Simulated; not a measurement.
# Rb3Ba: energies, forces and stress near the listed structure, part 2 of 2

Aim: see how energy, forces, stress and gap of Rb3Ba answer to further strains and shifts, swapped elements. Nothing is relaxed unless a step says so.

DFT PBEsol, scalar-relativistic, plane waves, PAW. The steps go on from the part before.

**5. Substitution of an element, cell strained: Rb → Na, first probe**

What differs from the listed cell: Na takes all sites of Rb, and lengths are scaled by 0.889 as a first guess of the size; strain xx, yy, zz, yz, xz, xy = +1.4, +1.4, -0.1, +0.0, +0.0, +0.0 %.

Input file input.yaml:

```yaml
crystal:
  lattice:
    - [-3.0398542219, 3.0398542219, 6.5480408445]
    - [3.0398542219, -3.0398542219, 6.5480408445]
    - [3.0398542219, 3.0398542219, -6.5480408445]
  atoms:
    - { symbol: Na, position: [0.75, 0.25, 0.5] }
    - { symbol: Na, position: [0.25, 0.75, 0.5] }
    - { symbol: Na, position: [0.5, 0.5, 0.0] }
    - { symbol: Ba, position: [0.0, 0.0, 0.0] }
basis:
  ecutwfc: 420
kpoints:
  mp_grid: { grid: [4, 4, 4] }
hamiltonian:
  xc: pbesol
scf:
  occupations: { method: gaussian, width: 0.1 }
output:
  forces: true
  stress: true
  eigenvalues: true
```

The run is started by

```
$ dft run input.yaml --threads 1 --pin off --max-ram 1331MiB --backend cpu --events-out ev --progress --plain --runs-dir out
```

Standard output:

```text
Warning: RAYON_NUM_THREADS=1 ignored (pool sized by the plan → 1); use --threads N
Engine: dft, aarch64-unknown-linux-gnu
Pseudopotentials: kind: paw
Pseudopotential: Na, paw, valence charge 9, recommended cutoff 420 eV (normal), Na.paw
Pseudopotential: Ba, paw, valence charge 10, recommended cutoff 420 eV (normal), Ba.paw
Functional definition: PBEsol
  exchange = pbesol_x
  correlation = pbesol_c
Crystal: 4 atoms, lattice volume = 242.034 Å³
Basis set: ecut = 420 eV, 4725 PW (Γ), exchange–correlation on 108×108×108 points (8 copies of the dense FFT grid, shifted against one another)
Bands: 23, of which v1, the nominal top of the filled ones, is band 19 counted from 1 (18 counted from 0)
Symmetry: 16 space group operations
Space group: I4/mmm (ITA 139), of the structure as read, at distance tolerance 6.2e-5 Å
k-points: 13 of 64
Non-local potential: Na, projectors of the file, l = 0: 3, l = 1: 2, l = 2: 1
Non-local potential: Ba, projectors of the file, l = 0: 3, l = 1: 2, l = 2: 2, l = 3: 2
PAW form: soft (Blöchl's): semilocal exchange-correlation on the pseudo side does not see the compensation charge
PAW frozen core: Na, regenerated for the run's functional, and the local potential with it (the file was generated under x = pbe(κ = 0.804, μ = 0.2195149727645171), c = pbe(β = 0.06672455060314922))
PAW frozen core: Ba, regenerated for the run's functional, and the local potential with it (the file was generated under x = pbe(κ = 0.804, μ = 0.2195149727645171), c = pbe(β = 0.06672455060314922))
PAW one-centre angular grid: Na, 110 points (default); XC on 64 Gauss nodes
PAW one-centre angular grid: Ba, 194 points (default); XC on 64 Gauss nodes
Initial density: superposition of atomic densities (neutral atoms: chi_scale 0, normalization atom), corrected by the library's trained network
Initial wavefunctions: pseudopotential atomic-orbital guess
Functional: x = pbesol(κ = 0.804, μ = 0.12345679012345678), c = pbesol(β = 0.046)
SCF iter   1: F=—  HF=-10289.550838 eV  |F-HF|=—  |Δ(HF+E_count)|=         —  Δρ=1.27e-3  dr2=2.17e-3  ethr=1.77e-3  ⟨swp⟩=7.2  Hψ=1511  notcnv=0
preconditioner: auto → Kerker (q_TF=auto, 1.995 Å⁻¹)  [metal: Δε(μ)=0.022 eV  Ē_g=1.761 eV  σ=0.100 eV  W_gap=0.12  n_scr=32 (ndim 8)  ℏωp=5.3 eV  f_vac=0.000  D(μ)=6.58/eV (n_scr^D=36)]
SCF iter   2: F=—  HF=-10289.550361 eV  |F-HF|=—  |Δ(HF+E_count)|=   4.77e-4  Δρ=7.10e-4  dr2=9.79e-4  ethr=5.88e-6  ⟨swp⟩=2.1  Hψ=646  notcnv=0
SCF iter   3: F=—  HF=-10289.550833 eV  |F-HF|=—  |Δ(HF+E_count)|=   4.72e-4  Δρ=2.47e-4  dr2=1.27e-4  ethr=2.65e-6  ⟨swp⟩=2.0  Hψ=489  notcnv=0
SCF iter   4: F=—  HF=-10289.550843 eV  |F-HF|=—  |Δ(HF+E_count)|=   9.69e-6  Δρ=1.78e-4  dr2=6.39e-5  ethr=3.43e-7  ⟨swp⟩=2.0  Hψ=468  notcnv=0
SCF iter   5: F=—  HF=-10289.550847 eV  |F-HF|=—  |Δ(HF+E_count)|=   4.11e-6  Δρ=5.39e-5  dr2=9.61e-6  ethr=1.73e-7  ⟨swp⟩=2.0  Hψ=476  notcnv=0
SCF iter   6: F=—  HF=-10289.550845 eV  |F-HF|=—  |Δ(HF+E_count)|=   2.02e-6  Δρ=1.64e-5  dr2=8.99e-7  ethr=2.60e-8  ⟨swp⟩=3.0  Hψ=559  notcnv=0
SCF iter   7: F=—  HF=-10289.550844 eV  |F-HF|=—  |Δ(HF+E_count)|=   1.48e-7  Δρ=7.00e-6  dr2=1.14e-7  ethr=2.43e-9  ⟨swp⟩=2.0  Hψ=481  notcnv=0
SCF iter   8: F=-10289.550844 eV  HF=-10289.550844 eV  |F-HF|=8.72e-9  |Δ(HF+E_count)|=   3.19e-8  Δρ=1.95e-6  dr2=1.43e-8  ethr=2.70e-10  ⟨swp⟩=5.4  Hψ=1133  notcnv=0
SCF 1 converged in 8 iterations: F = -10289.550844 eV  dr2 = 1.43e-8
SCF converged after 8 iterations
Free energy (F): -10289.550844 eV
Harris-Foulkes:  -10289.550844 eV  (|F-HF|=8.72e-9)
Internal energy: -10289.517921 eV  (E = F + TS)
E sigma→0 (E₀):  -10289.534382 eV
Entropy (-TS):   -0.032924 eV (-8.231 meV/atom)
Fermi energy:    1.585117 eV
--- Per-component energies (eV) ---
  E_band       = -857.995904
  E_kinetic    = 523.180090
  E_local      = -5098.555783  (includes V_loc(G=0)·N_el)
  E_nonlocal   = 405.102890
  E_hartree    = 1871.056447
  E_xc         = -275.293925
  E_vxc        = -275.553516  (∫ρ·V_xc dr)
  E_paw        = -5900.716203  (= ΣΔE_a)
  E_vpaw       = -154.283703  (= ΣTr[D̂ρ^β])
  E_aug_tail   = -0.000082  (compensation charges beyond the density's cutoff)
  E_ewald      = -1814.606869
  E_core_change = 0.315514  (= ΣΔE_core)
  E_smearing   = -0.032924  (= −TS)
  E_closure    = 0.000000  (closes the sum)
  Σ components = -10289.550844   (vs F -10289.550844, Δ=0.00e0)
--- Forces (eV/Å), atoms counted from 1 ---
  atom   1  Na    -0.00000000     0.00000000     0.00000000
  atom   2  Na    -0.00000000     0.00000000     0.00000000
  atom   3  Na     0.00000000     0.00000000     0.00000000
  atom   4  Ba     0.00000000     0.00000000    -0.00000000
  max |Σ_I F_I| component: 6.07e-18 eV/Å
--- Stress (GPa, compression-positive) ---
       -1.447137       0.000000       0.000000
        0.000000      -1.447137       0.000000
        0.000000       0.000000      -1.647944
  P = ⅓ Tr σ = -1.5141 GPa (-15.141 kbar)
--- Band table (eV; the first three rows and the last of 13) ---
  k-point 0: bands = ["-51.2119", "-51.2117", "-51.1298", "-28.1505", "-23.2932", "-23.2932", "-23.2898", "-23.2898", "-23.2894", "-23.2887", "-23.2143", "-23.2143", "-23.2000", "-13.2586", "-13.2300", "-13.2300", "-0.9407", "1.8709", "2.0887", "2.5684", "2.5684", "2.6902", "3.2769"]
  k-point 1: bands = ["-51.2118", "-51.2118", "-51.1298", "-28.1504", "-23.2934", "-23.2917", "-23.2913", "-23.2896", "-23.2892", "-23.2888", "-23.2143", "-23.2143", "-23.2000", "-13.2582", "-13.2339", "-13.2336", "-0.3728", "1.8236", "2.0919", "2.1201", "2.1362", "2.3430", "2.9965"]
  k-point 2: bands = ["-51.2118", "-51.2118", "-51.1298", "-28.1502", "-23.2936", "-23.2935", "-23.2895", "-23.2895", "-23.2890", "-23.2890", "-23.2144", "-23.2144", "-23.2000", "-13.2577", "-13.2375", "-13.2372", "0.9084", "1.2831", "1.3964", "1.8543", "2.1782", "2.2050", "2.5205"]
  k-point 12: bands = ["-51.2119", "-51.2117", "-51.1298", "-28.1505", "-23.2932", "-23.2932", "-23.2898", "-23.2898", "-23.2893", "-23.2887", "-23.2143", "-23.2143", "-23.2001", "-13.2594", "-13.2301", "-13.2301", "-0.1197", "0.1548", "1.8719", "2.6258", "3.1278", "3.1278", "3.1978"]
```

Run time: 4.4 s. Hardware: 1 thread of an Arm CPU, shared host; peak memory 0.47 GiB.

**6. Substitution of an element, cell strained: Rb → Na**

input.yaml: that of step 5 with these lines changed.

```diff
@@ -13,3 +13,3 @@
 kpoints:
-  mp_grid: { grid: [4, 4, 4] }
+  mp_grid: { grid: [10, 10, 10] }
 hamiltonian:
```

The run is started by

```
$ dft run input.yaml --threads 1 --pin off --max-ram 1331MiB --backend cpu --events-out ev --progress --plain --runs-dir out
```

Standard output:

```text
Warning: RAYON_NUM_THREADS=1 ignored (pool sized by the plan → 1); use --threads N
[... 7 set-up lines as earlier in the session ...]
Crystal: 4 atoms, lattice volume = 242.034 Å³
Basis set: ecut = 420 eV, 4725 PW (Γ), exchange–correlation on 108×108×108 points (8 copies of the dense FFT grid, shifted against one another)
Bands: 23, of which v1, the nominal top of the filled ones, is band 19 counted from 1 (18 counted from 0)
[... 2 set-up lines as earlier in the session ...]
k-points: 102 of 1000
[... 10 set-up lines as earlier in the session ...]
SCF iter   1: F=—  HF=-10289.592564 eV  |F-HF|=—  |Δ(HF+E_count)|=         —  Δρ=1.30e-3  dr2=2.38e-3  ethr=1.77e-3  ⟨swp⟩=7.1  Hψ=11910  notcnv=0
preconditioner: auto → Kerker (q_TF=auto, 1.995 Å⁻¹)  [metal: Δε(μ)=0.001 eV  Ē_g=1.777 eV  σ=0.100 eV  W_gap=0.00  n_scr=32 (ndim 8)  ℏωp=5.3 eV  f_vac=0.000  D(μ)=4.07/eV (n_scr^D=14)]
SCF iter   2: F=—  HF=-10289.592476 eV  |F-HF|=—  |Δ(HF+E_count)|=   8.79e-5  Δρ=7.37e-4  dr2=1.01e-3  ethr=6.44e-6  ⟨swp⟩=2.1  Hψ=5075  notcnv=0
SCF iter   3: F=—  HF=-10289.593025 eV  |F-HF|=—  |Δ(HF+E_count)|=   5.49e-4  Δρ=2.50e-4  dr2=1.39e-4  ethr=2.73e-6  ⟨swp⟩=2.0  Hψ=3818  notcnv=0
SCF iter   4: F=—  HF=-10289.593024 eV  |F-HF|=—  |Δ(HF+E_count)|=   1.07e-6  Δρ=1.45e-4  dr2=4.90e-5  ethr=3.75e-7  ⟨swp⟩=2.0  Hψ=4139  notcnv=0
SCF iter   5: F=—  HF=-10289.593045 eV  |F-HF|=—  |Δ(HF+E_count)|=   2.10e-5  Δρ=4.48e-5  dr2=7.78e-6  ethr=1.32e-7  ⟨swp⟩=2.6  Hψ=4420  notcnv=0
SCF iter   6: F=—  HF=-10289.593045 eV  |F-HF|=—  |Δ(HF+E_count)|=   7.54e-8  Δρ=1.88e-5  dr2=1.05e-6  ethr=2.10e-8  ⟨swp⟩=2.5  Hψ=3647  notcnv=0
SCF iter   7: F=—  HF=-10289.593045 eV  |F-HF|=—  |Δ(HF+E_count)|=   1.65e-7  Δρ=9.03e-6  dr2=1.81e-7  ethr=2.83e-9  ⟨swp⟩=2.7  Hψ=4114  notcnv=0
SCF iter   8: F=-10289.593045 eV  HF=-10289.593045 eV  |F-HF|=1.39e-8  |Δ(HF+E_count)|=   5.57e-8  Δρ=2.50e-6  dr2=2.23e-8  ethr=2.70e-10  ⟨swp⟩=4.9  Hψ=8639  notcnv=0
SCF 1 converged in 8 iterations: F = -10289.593045 eV  dr2 = 2.23e-8
SCF converged after 8 iterations
Free energy (F): -10289.593045 eV
Harris-Foulkes:  -10289.593045 eV  (|F-HF|=1.39e-8)
Internal energy: -10289.572665 eV  (E = F + TS)
E sigma→0 (E₀):  -10289.582855 eV
Entropy (-TS):   -0.020380 eV (-5.095 meV/atom)
Fermi energy:    1.607311 eV
--- Per-component energies (eV) ---
  E_band       = -858.020852
  E_kinetic    = 523.094135
  E_local      = -5098.558357  (includes V_loc(G=0)·N_el)
  E_nonlocal   = 405.101097
  E_hartree    = 1871.083834
  E_xc         = -275.286554
  E_vxc        = -275.541490  (∫ρ·V_xc dr)
  E_paw        = -5900.715382  (= ΣΔE_a)
  E_vpaw       = -154.284869  (= ΣTr[D̂ρ^β])
  E_aug_tail   = -0.000082  (compensation charges beyond the density's cutoff)
  E_ewald      = -1814.606869
  E_core_change = 0.315514  (= ΣΔE_core)
  E_smearing   = -0.020380  (= −TS)
  E_closure    = 0.000000  (closes the sum)
  Σ components = -10289.593045   (vs F -10289.593045, Δ=0.00e0)
--- Forces (eV/Å), atoms counted from 1 ---
  atom   1  Na     0.00000000    -0.00000000     0.00000000
  atom   2  Na    -0.00000000     0.00000000     0.00000000
  atom   3  Na     0.00000000     0.00000000     0.00000000
  atom   4  Ba     0.00000000     0.00000000    -0.00000000
  max |Σ_I F_I| component: 1.97e-30 eV/Å
--- Stress (GPa, compression-positive) ---
       -1.494646       0.000000       0.000000
        0.000000      -1.494646       0.000000
        0.000000       0.000000      -1.586701
  P = ⅓ Tr σ = -1.5253 GPa (-15.253 kbar)
--- Band table (eV; the first three rows and the last of 102) ---
  k-point 0: bands = ["-51.1981", "-51.1979", "-51.1329", "-28.1716", "-23.2793", "-23.2793", "-23.2761", "-23.2759", "-23.2759", "-23.2754", "-23.2173", "-23.2173", "-23.2031", "-13.2802", "-13.2489", "-13.2489", "-0.9411", "1.8664", "2.0820", "2.5622", "2.5622", "2.6905", "3.2638"]
  k-point 1: bands = ["-51.1980", "-51.1979", "-51.1329", "-28.1716", "-23.2793", "-23.2790", "-23.2763", "-23.2760", "-23.2759", "-23.2754", "-23.2173", "-23.2173", "-23.2031", "-13.2801", "-13.2497", "-13.2496", "-0.8481", "1.9409", "2.0770", "2.3516", "2.3616", "2.9260", "2.9969"]
  k-point 2: bands = ["-51.1980", "-51.1979", "-51.1329", "-28.1715", "-23.2794", "-23.2780", "-23.2772", "-23.2760", "-23.2758", "-23.2755", "-23.2173", "-23.2173", "-23.2031", "-13.2798", "-13.2516", "-13.2514", "-0.5738", "1.9936", "2.0773", "2.1340", "2.1795", "2.4551", "3.0503"]
  k-point 101: bands = ["-51.1981", "-51.1979", "-51.1329", "-28.1716", "-23.2793", "-23.2793", "-23.2760", "-23.2759", "-23.2759", "-23.2754", "-23.2173", "-23.2173", "-23.2031", "-13.2810", "-13.2490", "-13.2490", "-0.1231", "0.1574", "1.8666", "2.6204", "3.1168", "3.1168", "3.1975"]
```

Wall time 27 s (1 thread of an Arm CPU, shared host); peak memory 0.73 GiB.

**7. One element swapped, cell strained: Ba → Mg, first probe**

The change: Mg takes all sites of Ba, and lengths are scaled by 0.949 as a first guess of the size; strain xx, yy, zz, yz, xz, xy = -1.0, -1.0, -1.0, +0.0, +0.0, +0.0 %.

Input file input.yaml:

```yaml
crystal:
  lattice:
    - [-3.1672895925, 3.1672895925, 6.9249526105]
    - [3.1672895925, -3.1672895925, 6.9249526105]
    - [3.1672895925, 3.1672895925, -6.9249526105]
  atoms:
    - { symbol: Rb, position: [0.75, 0.25, 0.5] }
    - { symbol: Rb, position: [0.25, 0.75, 0.5] }
    - { symbol: Rb, position: [0.5, 0.5, 0.0] }
    - { symbol: Mg, position: [0.0, 0.0, 0.0] }
basis:
  ecutwfc: 420
kpoints:
  mp_grid: { grid: [4, 4, 4] }
hamiltonian:
  xc: pbesol
scf:
  occupations: { method: gaussian, width: 0.1 }
output:
  forces: true
  stress: true
  eigenvalues: true
```

The run is started by

```
$ dft run input.yaml --threads 1 --pin off --max-ram 1331MiB --backend cpu --events-out ev --progress --plain --runs-dir out
```

Standard output:

```text
Warning: RAYON_NUM_THREADS=1 ignored (pool sized by the plan → 1); use --threads N
[... 3 set-up lines as earlier in the session ...]
Pseudopotential: Mg, paw, valence charge 10, recommended cutoff 420 eV (normal), Mg.paw
[... 3 set-up lines as earlier in the session ...]
Crystal: 4 atoms, lattice volume = 277.877 Å³
Basis set: ecut = 420 eV, 5439 PW (Γ), exchange–correlation on 120×120×120 points (8 copies of the dense FFT grid, shifted against one another)
Bands: 23, of which v1, the nominal top of the filled ones, is band 19 counted from 1 (18 counted from 0)
[... 1 set-up line as earlier in the session ...]
Space group: I4/mmm (ITA 139), of the structure as read, at distance tolerance 6.5e-5 Å
k-points: 13 of 64
[... 1 set-up line as earlier in the session ...]
Non-local potential: Mg, projectors of the file, l = 0: 3, l = 1: 2, l = 2: 1
[... 2 set-up lines as earlier in the session ...]
PAW frozen core: Mg, regenerated for the run's functional, and the local potential with it (the file was generated under x = pbe(κ = 0.804, μ = 0.2195149727645171), c = pbe(β = 0.06672455060314922))
[... 1 set-up line as earlier in the session ...]
PAW one-centre angular grid: Mg, 110 points (default); XC on 64 Gauss nodes
[... 3 set-up lines as earlier in the session ...]
SCF iter   1: F=—  HF=-11562.225694 eV  |F-HF|=—  |Δ(HF+E_count)|=         —  Δρ=1.14e-3  dr2=4.48e-3  ethr=1.77e-3  ⟨swp⟩=6.2  Hψ=1388  notcnv=0
preconditioner: auto → Kerker (q_TF=auto, 1.950 Å⁻¹)  [metal: Δε(μ)=0.062 eV  Ē_g=2.336 eV  σ=0.100 eV  W_gap=0.34  n_scr=32 (ndim 8)  ℏωp=5.0 eV  f_vac=0.000  D(μ)=3.93/eV (n_scr^D=14)]
SCF iter   2: F=—  HF=-11562.226359 eV  |F-HF|=—  |Δ(HF+E_count)|=   6.65e-4  Δρ=5.94e-4  dr2=1.77e-3  ethr=1.21e-5  ⟨swp⟩=2.2  Hψ=616  notcnv=0
SCF iter   3: F=—  HF=-11562.226833 eV  |F-HF|=—  |Δ(HF+E_count)|=   4.75e-4  Δρ=1.83e-4  dr2=3.83e-4  ethr=4.79e-6  ⟨swp⟩=2.0  Hψ=330  notcnv=0
SCF iter   4: F=—  HF=-11562.226792 eV  |F-HF|=—  |Δ(HF+E_count)|=   4.11e-5  Δρ=6.16e-5  dr2=3.72e-5  ethr=1.03e-6  ⟨swp⟩=2.0  Hψ=327  notcnv=0
SCF iter   5: F=—  HF=-11562.226608 eV  |F-HF|=—  |Δ(HF+E_count)|=   1.84e-4  Δρ=2.84e-5  dr2=5.56e-6  ethr=1.00e-7  ⟨swp⟩=2.0  Hψ=539  notcnv=0
SCF iter   6: F=—  HF=-11562.226607 eV  |F-HF|=—  |Δ(HF+E_count)|=   4.95e-7  Δρ=8.10e-6  dr2=5.85e-7  ethr=1.50e-8  ⟨swp⟩=2.0  Hψ=538  notcnv=0
SCF iter   7: F=-11562.226607 eV  HF=-11562.226607 eV  |F-HF|=1.03e-8  |Δ(HF+E_count)|=   9.51e-8  Δρ=2.47e-6  dr2=3.59e-8  ethr=2.70e-10  ⟨swp⟩=8.0  Hψ=1466  notcnv=0
SCF 1 converged in 7 iterations: F = -11562.226607 eV  dr2 = 3.59e-8
SCF converged after 7 iterations
Free energy (F): -11562.226607 eV
Harris-Foulkes:  -11562.226607 eV  (|F-HF|=1.03e-8)
Internal energy: -11562.206443 eV  (E = F + TS)
E sigma→0 (E₀):  -11562.216525 eV
Entropy (-TS):   -0.020164 eV (-5.041 meV/atom)
Fermi energy:    2.343770 eV
--- Per-component energies (eV) ---
  E_band       = -736.074697
  E_kinetic    = 645.505783
  E_local      = -3972.572874  (includes V_loc(G=0)·N_el)
  E_nonlocal   = 622.740476
  E_hartree    = 1274.487641
  E_xc         = -409.787195
  E_vxc        = -437.216992  (∫ρ·V_xc dr)
  E_paw        = -7990.165853  (= ΣΔE_a)
  E_vpaw       = -143.508541  (= ΣTr[D̂ρ^β])
  E_aug_tail   = -0.000006  (compensation charges beyond the density's cutoff)
  E_ewald      = -1732.844290
  E_core_change = 0.429875  (= ΣΔE_core)
  E_smearing   = -0.020164  (= −TS)
  E_closure    = -0.000000  (closes the sum)
  Σ components = -11562.226607   (vs F -11562.226607, Δ=0.00e0)
--- Forces (eV/Å), atoms counted from 1 ---
  atom   1  Rb     0.00000000     0.00000000     0.00000000
  atom   2  Rb    -0.00000000    -0.00000000    -0.00000000
  atom   3  Rb     0.00000000     0.00000000     0.00000000
  atom   4  Mg    -0.00000000     0.00000000    -0.00000000
  max |Σ_I F_I| component: 1.39e-17 eV/Å
--- Stress (GPa, compression-positive) ---
       -0.300161      -0.000000      -0.000000
       -0.000000      -0.300161       0.000000
       -0.000000       0.000000      -0.671207
  P = ⅓ Tr σ = -0.4238 GPa (-4.238 kbar)
--- Band table (eV; the first three rows and the last of 13) ---
  k-point 0: bands = ["-74.2008", "-41.1484", "-41.1484", "-41.1422", "-26.3720", "-26.3582", "-26.3153", "-10.5420", "-10.5420", "-10.5274", "-10.4270", "-10.4194", "-10.4194", "-10.3815", "-10.3763", "-10.3763", "-0.6164", "2.2188", "2.8150", "3.3874", "3.3874", "3.6853", "4.1763"]
  k-point 1: bands = ["-74.2008", "-41.1484", "-41.1484", "-41.1422", "-26.3684", "-26.3615", "-26.3155", "-10.5693", "-10.4906", "-10.4865", "-10.4657", "-10.4617", "-10.3993", "-10.3939", "-10.3926", "-10.3651", "-0.1913", "1.8977", "2.7780", "2.8431", "3.1821", "3.4932", "3.7561"]
  k-point 2: bands = ["-74.2008", "-41.1484", "-41.1484", "-41.1422", "-26.3648", "-26.3648", "-26.3157", "-10.5871", "-10.5643", "-10.4825", "-10.4436", "-10.4233", "-10.3982", "-10.3874", "-10.3874", "-10.3595", "0.2805", "1.9048", "2.5994", "2.6247", "2.7864", "2.8173", "3.9363"]
  k-point 12: bands = ["-74.2008", "-41.1484", "-41.1484", "-41.1422", "-26.3715", "-26.3582", "-26.3158", "-10.5506", "-10.5506", "-10.4647", "-10.4482", "-10.4258", "-10.4017", "-10.4017", "-10.3851", "-10.3851", "-0.1812", "0.9478", "2.8135", "3.5338", "3.5338", "3.5727", "4.4926"]
```

It took 4.7 s on 1 thread of an Arm CPU, shared host; peak memory 0.51 GiB.

**8. Summary of results**

The summary covers parts 1 to 2.

```
step                                                case  energy (meV/atom)  pressure (GPa)  largest force (eV/Å)  gap on the mesh (eV)
   2                      a distortion of lower symmetry               +0.0            -0.4                  0.08                  0.00
   3                      a distortion of lower symmetry              -18.3             0.2                  0.07                  0.00
   4                     a change within the space group               -5.7            -0.4                  0.00                  0.00
   6  substitution of an element, cell strained: Rb → Na                n/a            -1.5                  0.00                  0.00
```

Energies are counted from step 2, with the smearing taken to zero. Other atoms or functionals have another zero of energy (n/a). A gap of 0.00 means none on the mesh at this level.

In words: Among the distorted cells of the listed formula and level the largest force, 0.08 eV/Å, acts on Ba4 in step 2. The distorted cells of the listed formula and level show no gap on the mesh.
